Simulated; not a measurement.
# GaPH2 (singlet): PBE, r2SCAN, B97M-V, PBE0, B3LYP, wB97M-V over vertical spin and charge gaps and displaced geometries, cc-pVDZ, part 2 of 3

Gaussian basis; cc-pVDZ, all electrons in the functionals.

## Step 14: PBE0, charge 0, singlet

Input file in.yaml:

```yaml
crystal:
  periodic: [false, false, false]
  atoms:
    - {symbol: P, position_ang: [0.000000, 0.000000, 1.555575]}
    - {symbol: Ga, position_ang: [0.000000, 0.000000, -0.650327]}
    - {symbol: H, position_ang: [0.000000, -1.370553, -1.408428]}
    - {symbol: H, position_ang: [0.000000, 1.370553, -1.408428]}
basis:
  gaussian: {orbitals: cc-pVDZ}
magnetization: {spin_polarized: true, initial_magnetization: 0}
hamiltonian: {xc: {name: PBE0}}
output: {orbitals: {seedname: orbitals}}
```

Command:

```
> dft run in.yaml --threads 1 --pin off --events-out ev --progress --plain --max-ram 2393MiB
```

The log of the run (excerpt; [...] marks lines left out):

```text
Functional definition: PBE0
  name "PBE0"
  cite "Adamo & Barone, J. Chem. Phys. 110, 6158 (1999) doi:10.1063/1.478522"
  cite "Perdew, Burke & Ernzerhof, Phys. Rev. Lett. 77, 3865 (1996) doi:10.1103/PhysRevLett.77.3865"
  parent pbe
[...]
600 factors; integrals over basis functions are off by at most 7.8e-4 eV
[...]
mean field -61685.68096047 eV, -2266.9069632412 hartree, gradient 2.4e-6 eV, S^2 0.928017; 9 other end points of the search recorded, 0 dependent functions left out
reference -61685.68098702 eV, -2266.9069642166 hartree; 24, 24 occupied and 31, 31 virtual orbitals, 600 factors
Total energy: -61685.68098702 eV, -2266.9069642166 hartree
```

It took 13 s on 1 thread of Arm Neoverse V2, shared host.

From the report: ⟨S²⟩ of the determinant 0.928 (pure singlet: 0.00). The determinant is far from a pure spin state, so its energy mixes those of several spin states (harmless only where they are near-degenerate, as at dissociation).

## Step 15: PBE0, charge 0, triplet

Edit in.yaml of step 14 so:

```diff
@@ -9,4 +9,4 @@
   gaussian: {orbitals: cc-pVDZ}
-magnetization: {spin_polarized: true, initial_magnetization: 0}
+magnetization: {spin_polarized: true, initial_magnetization: 2}
 hamiltonian: {xc: {name: PBE0}}
-output: {orbitals: {seedname: orbitals}}
+output: {forces: true, orbitals: {seedname: orbitals}}
```

Same command.

The log of the run:

```text
Functional definition: PBE0
  name "PBE0"
  cite "Adamo & Barone, J. Chem. Phys. 110, 6158 (1999) doi:10.1063/1.478522"
  cite "Perdew, Burke & Ernzerhof, Phys. Rev. Lett. 77, 3865 (1996) doi:10.1103/PhysRevLett.77.3865"
  parent pbe
  parameter a = 0.25
  parameter kappa = 0.804
  parameter beta = 0.06672455060314922
  exchange = (1 - a)*pbe_x(kappa = kappa, mu = beta*pi^2/3) + a*exact_x
  correlation = pbe_c(beta = beta)
600 factors; integrals over basis functions are off by at most 7.8e-4 eV
mean field evaluation 1: about -61685.5480 eV, gradient 7.1e0 eV
mean field evaluation 2: about -61685.8617 eV, gradient 3.0e0 eV
mean field evaluation 4: about -61685.9107 eV, gradient 7.2e-1 eV
mean field evaluation 8: about -61685.9381 eV, gradient 2.0e-2 eV
mean field evaluation 16: about -61685.9381 eV, gradient 6.0e-5 eV
mean field -61685.93811530 eV, -2266.9164135067 hartree, gradient 6.0e-5 eV, S^2 2.005701; 1 other end points of the search recorded, 0 dependent functions left out
the calculation of the forces begins
reference -61685.93814278 eV, -2266.9164145165 hartree; 25, 23 occupied and 30, 32 virtual orbitals, 600 factors
Total energy: -61685.93814278 eV, -2266.9164145165 hartree
Atom 0 at     0.000000     0.000000     1.555575 Å, force     0.000000     0.000000     1.624566 eV/Å
Atom 1 at     0.000000     0.000000    -0.650327 Å, force    -0.000000     0.000000    -1.365180 eV/Å
Atom 2 at     0.000000    -1.370553    -1.408428 Å, force     0.000000    -0.055168    -0.129693 eV/Å
Atom 3 at     0.000000     1.370553    -1.408428 Å, force     0.000000     0.055168    -0.129693 eV/Å
Dipole moment:    -0.000000     0.000000    -0.103791 e Å
```

Run time: 2.7 s. Hardware: 1 thread of Arm Neoverse V2, shared host.

From the report: ⟨S²⟩ of the determinant 2.006 (pure triplet: 2.00).

From charge 0, singlet: -0.257 eV.

## Step 16: PBE0, charge 1, doublet

Edit in.yaml of step 15 so:

```diff
@@ -9,4 +9,5 @@
   gaussian: {orbitals: cc-pVDZ}
-magnetization: {spin_polarized: true, initial_magnetization: 2}
+total_charge: 1
+magnetization: {spin_polarized: true, initial_magnetization: 1}
 hamiltonian: {xc: {name: PBE0}}
-output: {forces: true, orbitals: {seedname: orbitals}}
+output: {orbitals: {seedname: orbitals}}
```

Same command.

The log of the run (excerpt; [...] marks lines left out):

```text
Functional definition: PBE0
  name "PBE0"
  cite "Adamo & Barone, J. Chem. Phys. 110, 6158 (1999) doi:10.1063/1.478522"
  cite "Perdew, Burke & Ernzerhof, Phys. Rev. Lett. 77, 3865 (1996) doi:10.1103/PhysRevLett.77.3865"
  parent pbe
[...]
600 factors; integrals over basis functions are off by at most 7.8e-4 eV
[...]
mean field -61676.63452407 eV, -2266.5745128353 hartree, gradient 1.2e-5 eV, S^2 1.067373; 10 other end points of the search recorded, 0 dependent functions left out
reference -61676.63455084 eV, -2266.5745138189 hartree; 24, 23 occupied and 31, 32 virtual orbitals, 600 factors
Total energy: -61676.63455084 eV, -2266.5745138189 hartree
```

It took 13 s on 1 thread of Arm Neoverse V2, shared host.

From the report: ⟨S²⟩ of the determinant 1.067 (pure doublet: 0.75).

From charge 0, singlet: +9.046 eV.

## Step 17: PBE0, displaced geometry v1

Input file in.yaml:

```yaml
crystal:
  periodic: [false, false, false]
  atoms:
    - {symbol: P, position_ang: [0.000649, 0.010727, 1.563908]}
    - {symbol: Ga, position_ang: [-0.000184, -0.005416, -0.653147]}
    - {symbol: H, position_ang: [0.047780, -1.316659, -1.453861]}
    - {symbol: H, position_ang: [-0.054997, 1.361633, -1.424059]}
basis:
  gaussian: {orbitals: cc-pVDZ}
magnetization: {spin_polarized: true, initial_magnetization: 0}
hamiltonian: {xc: {name: PBE0}}
output: {forces: true, orbitals: {seedname: orbitals}}
```

The command is unchanged.

The log of the run:

```text
Functional definition: PBE0
  name "PBE0"
  cite "Adamo & Barone, J. Chem. Phys. 110, 6158 (1999) doi:10.1063/1.478522"
  cite "Perdew, Burke & Ernzerhof, Phys. Rev. Lett. 77, 3865 (1996) doi:10.1103/PhysRevLett.77.3865"
  parent pbe
  parameter a = 0.25
  parameter kappa = 0.804
  parameter beta = 0.06672455060314922
  exchange = (1 - a)*pbe_x(kappa = kappa, mu = beta*pi^2/3) + a*exact_x
  correlation = pbe_c(beta = beta)
600 factors; integrals over basis functions are off by at most 7.9e-4 eV
mean field evaluation 1: about -61684.8126 eV, gradient 6.4e0 eV
mean field evaluation 2: about -61685.0334 eV, gradient 3.0e0 eV
mean field evaluation 4: about -61685.1074 eV, gradient 3.2e-1 eV
mean field evaluation 8: about -61685.1298 eV, gradient 1.4e-2 eV
mean field evaluation 16: about -61685.2551 eV, gradient 8.0e-1 eV
mean field evaluation 32: about -61685.3986 eV, gradient 1.0e0 eV
mean field -61685.68602048 eV, -2266.9071491928 hartree, gradient 8.6e-6 eV, S^2 0.933333; 7 other end points of the search recorded, 0 dependent functions left out
the calculation of the forces begins
reference -61685.68604704 eV, -2266.9071501691 hartree; 24, 24 occupied and 31, 31 virtual orbitals, 600 factors
Total energy: -61685.68604704 eV, -2266.9071501691 hartree
Atom 0 at     0.000649     0.010727     1.563908 Å, force     0.002062    -0.002974     1.023276 eV/Å
Atom 1 at    -0.000184    -0.005416    -0.653147 Å, force    -0.020255     0.403142    -0.763134 eV/Å
Atom 2 at     0.047780    -1.316659    -1.453861 Å, force     0.019039    -0.467227    -0.244534 eV/Å
Atom 3 at    -0.054997     1.361633    -1.424059 Å, force    -0.000846     0.067060    -0.015608 eV/Å
Dipole moment:     0.001439    -0.019449    -0.083827 e Å
```

Wall time 9 s (1 thread of Arm Neoverse V2, shared host).

From the report: ⟨S²⟩ of the determinant 0.933 (pure singlet: 0.00). The determinant is far from a pure spin state, so its energy mixes those of several spin states (harmless only where they are near-degenerate, as at dissociation).

From charge 0, singlet: -0.005 eV.

Orbitals, density, ELF and potential are computed afterwards from the orbital file.

Frontier orbitals at PBE0/cc-pVDZ (alpha spin), with the share of their density that lies nearest to each atom:

```csv
orbital,energy (eV),lies on
HOMO,-7.08,P1 82 %; Ga2 9 %
LUMO,-3.76,P1 79 %; Ga2 12 %
```

ELF in a plane through or near 4 of the atoms.

Values, 10 rows by 14 columns:
```
0.00 0.00 0.00 0.00 0.00 0.00 0.00 0.00 0.00 0.00 0.00 0.00 0.00 0.00
0.00 0.00 0.00 0.00 0.04 0.26 0.25 0.03 0.00 0.00 0.00 0.00 0.00 0.00
0.00 0.00 0.00 0.05 0.91 1.00 0.99 0.43 0.01 0.02 0.04 0.03 0.00 0.00
0.00 0.00 0.00 0.38 1.00 1.00 1.00 0.61 0.16 0.30 0.51 0.56 0.27 0.01
0.00 0.00 0.00 0.06 0.62 0.66 0.16 0.23 0.59 0.41 0.15 0.92 0.77 0.18
0.00 0.00 0.00 0.02 0.23 0.24 0.65 0.68 0.59 0.32 0.86 0.85 0.84 0.25
0.00 0.00 0.00 0.32 0.98 0.99 0.79 0.30 0.46 0.57 0.71 0.85 0.59 0.08
0.00 0.00 0.00 0.28 0.99 1.00 1.00 0.49 0.05 0.12 0.21 0.22 0.06 0.00
0.00 0.00 0.00 0.01 0.54 0.94 0.90 0.14 0.00 0.01 0.01 0.00 0.00 0.00
0.00 0.00 0.00 0.00 0.00 0.00 0.00 0.00 0.00 0.00 0.00 0.00 0.00 0.00
```
The map spans 9.3 Å across and 7.9 Å up, centred on the molecule. Atoms in the plane (x, y in Å): P1 (2.1, 0.0), Ga2 (-0.2, 0.0), H3 (-1.0, -1.3), H4 (-0.9, 1.4).

log10 of the density (e/Å³) in the same plane.

Ten even steps from '0' (-4.0) to '9' (1.8):
```
0000000000000000000000000000
0000000001111110000000000000
0000000112222221110000000000
0000001223333322221111110000
0000011233444433222222211000
0000012344555543333333322100
0000022345666554444444433211
0000122445666655555555544321
0000122345666776666666654322
0000012345678997667997654432
0000012345678997667997654432
0000122345667876666776654322
0000122445666655555565544321
0000022445666554444444433211
0000012344555443333333332210
0000011233444333222222211000
0000001223333322222221110000
0000000112222211110000000000
0000000001111100000000000000
0000000000000000000000000000
```
The map spans 9.3 Å across and 7.9 Å up, centred on the molecule. Atoms in the plane (x, y in Å): P1 (2.1, 0.0), Ga2 (-0.2, 0.0), H3 (-1.0, -1.3), H4 (-0.9, 1.4).

On the surface of density 0.002 e/bohr³ the electrostatic potential runs from -0.40 V near P1 to 2.21 V near Ga2.

The spin density lies nearest to P1 90 % (both signs).

## Step 18: PBE0, displaced geometry v2

Input file in.yaml:

```yaml
crystal:
  periodic: [false, false, false]
  atoms:
    - {symbol: P, position_ang: [0.112836, -0.004670, 1.547459]}
    - {symbol: Ga, position_ang: [-0.052038, 0.003704, -0.646849]}
    - {symbol: H, position_ang: [0.024582, -1.399273, -1.413131]}
    - {symbol: H, position_ang: [0.107691, 1.286564, -1.394917]}
basis:
  gaussian: {orbitals: cc-pVDZ}
magnetization: {spin_polarized: true, initial_magnetization: 0}
hamiltonian: {xc: {name: PBE0}}
output: {forces: true, orbitals: {seedname: orbitals}}
```

The command is unchanged.

The log of the run:

```text
Functional definition: PBE0
  name "PBE0"
  cite "Adamo & Barone, J. Chem. Phys. 110, 6158 (1999) doi:10.1063/1.478522"
  cite "Perdew, Burke & Ernzerhof, Phys. Rev. Lett. 77, 3865 (1996) doi:10.1103/PhysRevLett.77.3865"
  parent pbe
  parameter a = 0.25
  parameter kappa = 0.804
  parameter beta = 0.06672455060314922
  exchange = (1 - a)*pbe_x(kappa = kappa, mu = beta*pi^2/3) + a*exact_x
  correlation = pbe_c(beta = beta)
600 factors; integrals over basis functions are off by at most 7.8e-4 eV
mean field evaluation 1: about -61684.7381 eV, gradient 6.5e0 eV
mean field evaluation 2: about -61684.9685 eV, gradient 2.9e0 eV
mean field evaluation 4: about -61685.0369 eV, gradient 3.3e-1 eV
mean field evaluation 8: about -61685.0597 eV, gradient 1.4e-2 eV
mean field evaluation 16: about -61685.1818 eV, gradient 7.8e-1 eV
mean field evaluation 32: about -61685.5918 eV, gradient 2.5e-5 eV
mean field -61685.59178418 eV, -2266.9036860728 hartree, gradient 5.7e-6 eV, S^2 0.925045; 7 other end points of the search recorded, 0 dependent functions left out
the calculation of the forces begins
reference -61685.59181056 eV, -2266.9036870422 hartree; 24, 24 occupied and 31, 31 virtual orbitals, 600 factors
Total energy: -61685.59181056 eV, -2266.9036870422 hartree
Atom 0 at     0.112836    -0.004670     1.547459 Å, force    -0.031146    -0.021368     1.277098 eV/Å
Atom 1 at    -0.052038     0.003704    -0.646849 Å, force     0.266496    -1.370726    -0.727459 eV/Å
Atom 2 at     0.024582    -1.399273    -1.413131 Å, force    -0.184809     0.290309     0.140645 eV/Å
Atom 3 at     0.107691     1.286564    -1.394917 Å, force    -0.050540     1.101784    -0.690285 eV/Å
Dipole moment:    -0.077546     0.039871    -0.094299 e Å
```

It took 9 s on 1 thread of Arm Neoverse V2, shared host.

From the report: ⟨S²⟩ of the determinant 0.925 (pure singlet: 0.00). The determinant is far from a pure spin state, so its energy mixes those of several spin states (harmless only where they are near-degenerate, as at dissociation).

From charge 0, singlet: +0.089 eV.

## Step 19: B3LYP, charge 0, singlet

Input file in.yaml:

```yaml
crystal:
  periodic: [false, false, false]
  atoms:
    - {symbol: P, position_ang: [0.000000, 0.000000, 1.555575]}
    - {symbol: Ga, position_ang: [0.000000, 0.000000, -0.650327]}
    - {symbol: H, position_ang: [0.000000, -1.370553, -1.408428]}
    - {symbol: H, position_ang: [0.000000, 1.370553, -1.408428]}
basis:
  gaussian: {orbitals: cc-pVDZ}
magnetization: {spin_polarized: true, initial_magnetization: 0}
hamiltonian: {xc: {name: B3LYP}}
```

Same command.

The log of the run (excerpt; [...] marks lines left out):

```text
Functional definition: B3LYP
  name "B3LYP"
  cite "Stephens, Devlin, Chabalowski & Frisch, J. Phys. Chem. 98, 11623 (1994) doi:10.1021/j100096a001"
  cite "Becke, Phys. Rev. A 38, 3098 (1988) doi:10.1103/PhysRevA.38.3098"
  cite "Lee, Yang & Parr, Phys. Rev. B 37, 785 (1988) doi:10.1103/PhysRevB.37.785"
  cite "Vosko, Wilk & Nusair, Can. J. Phys. 58, 1200 (1980) doi:10.1139/p80-159"
[...]
600 factors; integrals over basis functions are off by at most 7.8e-4 eV
[...]
mean field -61698.04748932 eV, -2267.3614247940 hartree, gradient 1.1e-6 eV, S^2 0.901093; 8 other end points of the search recorded, 0 dependent functions left out
reference -61698.04771338 eV, -2267.3614330279 hartree; 24, 24 occupied and 31, 31 virtual orbitals, 600 factors
Total energy: -61698.04771338 eV, -2267.3614330279 hartree
```

Wall time 13 s (1 thread of Arm Neoverse V2, shared host).

From the report: ⟨S²⟩ of the determinant 0.901 (pure singlet: 0.00). The determinant is far from a pure spin state, so its energy mixes those of several spin states (harmless only where they are near-degenerate, as at dissociation).

## Step 20: B3LYP, charge 0, triplet

Edit in.yaml of step 19 so:

```diff
@@ -9,3 +9,3 @@
   gaussian: {orbitals: cc-pVDZ}
-magnetization: {spin_polarized: true, initial_magnetization: 0}
+magnetization: {spin_polarized: true, initial_magnetization: 2}
 hamiltonian: {xc: {name: B3LYP}}
```

Same command.

The log of the run (excerpt; [...] marks lines left out):

```text
Functional definition: B3LYP
  name "B3LYP"
  cite "Stephens, Devlin, Chabalowski & Frisch, J. Phys. Chem. 98, 11623 (1994) doi:10.1021/j100096a001"
  cite "Becke, Phys. Rev. A 38, 3098 (1988) doi:10.1103/PhysRevA.38.3098"
  cite "Lee, Yang & Parr, Phys. Rev. B 37, 785 (1988) doi:10.1103/PhysRevB.37.785"
  cite "Vosko, Wilk & Nusair, Can. J. Phys. 58, 1200 (1980) doi:10.1139/p80-159"
[...]
600 factors; integrals over basis functions are off by at most 7.8e-4 eV
[...]
mean field -61698.23028543 eV, -2267.3681424272 hartree, gradient 5.2e-5 eV, S^2 2.004194; 1 other end points of the search recorded, 0 dependent functions left out
reference -61698.23051131 eV, -2267.3681507279 hartree; 25, 23 occupied and 30, 32 virtual orbitals, 600 factors
Total energy: -61698.23051131 eV, -2267.3681507279 hartree
```

Wall time 2.2 s (1 thread of Arm Neoverse V2, shared host).

From the report: ⟨S²⟩ of the determinant 2.004 (pure triplet: 2.00).

From charge 0, singlet: -0.183 eV.

## Step 21: B3LYP, charge 1, doublet

Edit in.yaml of step 20 so:

```diff
@@ -9,3 +9,4 @@
   gaussian: {orbitals: cc-pVDZ}
-magnetization: {spin_polarized: true, initial_magnetization: 2}
+total_charge: 1
+magnetization: {spin_polarized: true, initial_magnetization: 1}
 hamiltonian: {xc: {name: B3LYP}}
```

The command is unchanged.

The log of the run (excerpt; [...] marks lines left out):

```text
Functional definition: B3LYP
  name "B3LYP"
  cite "Stephens, Devlin, Chabalowski & Frisch, J. Phys. Chem. 98, 11623 (1994) doi:10.1021/j100096a001"
  cite "Becke, Phys. Rev. A 38, 3098 (1988) doi:10.1103/PhysRevA.38.3098"
  cite "Lee, Yang & Parr, Phys. Rev. B 37, 785 (1988) doi:10.1103/PhysRevB.37.785"
  cite "Vosko, Wilk & Nusair, Can. J. Phys. 58, 1200 (1980) doi:10.1139/p80-159"
[...]
600 factors; integrals over basis functions are off by at most 7.8e-4 eV
[...]
mean field -61689.04927919 eV, -2267.0307466710 hartree, gradient 1.2e-5 eV, S^2 0.933186; 7 other end points of the search recorded, 0 dependent functions left out
reference -61689.04949949 eV, -2267.0307547665 hartree; 24, 23 occupied and 31, 32 virtual orbitals, 600 factors
Total energy: -61689.04949949 eV, -2267.0307547665 hartree
```

Run time: 7 s. Hardware: 1 thread of Arm Neoverse V2, shared host.

From the report: ⟨S²⟩ of the determinant 0.933 (pure doublet: 0.75).

From charge 0, singlet: +8.998 eV.

## Step 22: B3LYP, displaced geometry v1

Input file in.yaml:

```yaml
crystal:
  periodic: [false, false, false]
  atoms:
    - {symbol: P, position_ang: [0.000649, 0.010727, 1.563908]}
    - {symbol: Ga, position_ang: [-0.000184, -0.005416, -0.653147]}
    - {symbol: H, position_ang: [0.047780, -1.316659, -1.453861]}
    - {symbol: H, position_ang: [-0.054997, 1.361633, -1.424059]}
basis:
  gaussian: {orbitals: cc-pVDZ}
magnetization: {spin_polarized: true, initial_magnetization: 0}
hamiltonian: {xc: {name: B3LYP}}
```

Launched as before.

The log of the run (excerpt; [...] marks lines left out):

```text
Functional definition: B3LYP
  name "B3LYP"
  cite "Stephens, Devlin, Chabalowski & Frisch, J. Phys. Chem. 98, 11623 (1994) doi:10.1021/j100096a001"
  cite "Becke, Phys. Rev. A 38, 3098 (1988) doi:10.1103/PhysRevA.38.3098"
  cite "Lee, Yang & Parr, Phys. Rev. B 37, 785 (1988) doi:10.1103/PhysRevB.37.785"
  cite "Vosko, Wilk & Nusair, Can. J. Phys. 58, 1200 (1980) doi:10.1139/p80-159"
[...]
600 factors; integrals over basis functions are off by at most 7.9e-4 eV
[...]
mean field -61698.05371193 eV, -2267.3616534705 hartree, gradient 1.9e-6 eV, S^2 0.907771; 7 other end points of the search recorded, 0 dependent functions left out
reference -61698.05393593 eV, -2267.3616617026 hartree; 24, 24 occupied and 31, 31 virtual orbitals, 600 factors
Total energy: -61698.05393593 eV, -2267.3616617026 hartree
```

It took 9.5 s on 1 thread of Arm Neoverse V2, shared host.

From the report: ⟨S²⟩ of the determinant 0.908 (pure singlet: 0.00). The determinant is far from a pure spin state, so its energy mixes those of several spin states (harmless only where they are near-degenerate, as at dissociation).

From charge 0, singlet: -0.006 eV.

## Step 23: B3LYP, displaced geometry v2

Input file in.yaml:

```yaml
crystal:
  periodic: [false, false, false]
  atoms:
    - {symbol: P, position_ang: [0.112836, -0.004670, 1.547459]}
    - {symbol: Ga, position_ang: [-0.052038, 0.003704, -0.646849]}
    - {symbol: H, position_ang: [0.024582, -1.399273, -1.413131]}
    - {symbol: H, position_ang: [0.107691, 1.286564, -1.394917]}
basis:
  gaussian: {orbitals: cc-pVDZ}
magnetization: {spin_polarized: true, initial_magnetization: 0}
hamiltonian: {xc: {name: B3LYP}}
```

Same command.

The log of the run (excerpt; [...] marks lines left out):

```text
Functional definition: B3LYP
  name "B3LYP"
  cite "Stephens, Devlin, Chabalowski & Frisch, J. Phys. Chem. 98, 11623 (1994) doi:10.1021/j100096a001"
  cite "Becke, Phys. Rev. A 38, 3098 (1988) doi:10.1103/PhysRevA.38.3098"
  cite "Lee, Yang & Parr, Phys. Rev. B 37, 785 (1988) doi:10.1103/PhysRevB.37.785"
  cite "Vosko, Wilk & Nusair, Can. J. Phys. 58, 1200 (1980) doi:10.1139/p80-159"
[...]
600 factors; integrals over basis functions are off by at most 7.8e-4 eV
[...]
mean field -61697.95745094 eV, -2267.3581159444 hartree, gradient 2.1e-6 eV, S^2 0.897277; 7 other end points of the search recorded, 0 dependent functions left out
reference -61697.95767368 eV, -2267.3581241298 hartree; 24, 24 occupied and 31, 31 virtual orbitals, 600 factors
Total energy: -61697.95767368 eV, -2267.3581241298 hartree
```

Wall time 9 s (1 thread of Arm Neoverse V2, shared host).

From the report: ⟨S²⟩ of the determinant 0.897 (pure singlet: 0.00). The determinant is far from a pure spin state, so its energy mixes those of several spin states (harmless only where they are near-degenerate, as at dissociation).

From charge 0, singlet: +0.090 eV.

## Step 24: wB97M-V, charge 0, singlet

Input file in.yaml:

```yaml
crystal:
  periodic: [false, false, false]
  atoms:
    - {symbol: P, position_ang: [0.000000, 0.000000, 1.555575]}
    - {symbol: Ga, position_ang: [0.000000, 0.000000, -0.650327]}
    - {symbol: H, position_ang: [0.000000, -1.370553, -1.408428]}
    - {symbol: H, position_ang: [0.000000, 1.370553, -1.408428]}
basis:
  gaussian: {orbitals: cc-pVDZ}
magnetization: {spin_polarized: true, initial_magnetization: 0}
hamiltonian: {xc: {name: wB97M-V}}
output: {orbitals: {seedname: orbitals}}
```

Same command.

The log of the run (excerpt; [...] marks lines left out):

```text
Functional definition: wB97M-V
  name "wB97M-V"
  cite "Mardirossian & Head-Gordon, J. Chem. Phys. 144, 214110 (2016) doi:10.1063/1.4952647"
  cite "Becke, J. Chem. Phys. 107, 8554 (1997) doi:10.1063/1.475007"
  cite "Vydrov & Van Voorhis, J. Chem. Phys. 133, 244103 (2010) doi:10.1063/1.3521275"
  # Of w^i u^j: cxij and so on, Table III.
[...]
  gx(w, u) = 1 - cx + cx01*u + cx10*w
[...]
600 factors; integrals over basis functions are off by at most 7.8e-4 eV
174 factors; integrals over basis functions are off by at most 4.0e-6 eV
[...]
mean field -61692.42498068 eV, -2267.1548014123 hartree, gradient 3.4e-6 eV, S^2 0.852350; 7 other end points of the search recorded, 0 dependent functions left out
reference -61692.42502144 eV, -2267.1548029102 hartree; 24, 24 occupied and 31, 31 virtual orbitals, 600 factors
Total energy: -61692.42502144 eV, -2267.1548029102 hartree
```

Wall time 32 s (1 thread of Arm Neoverse V2, shared host); peak memory 0.26 GiB.

From the report: ⟨S²⟩ of the determinant 0.852 (pure singlet: 0.00). The determinant is far from a pure spin state, so its energy mixes those of several spin states (harmless only where they are near-degenerate, as at dissociation).

[end of part 2 of 3]
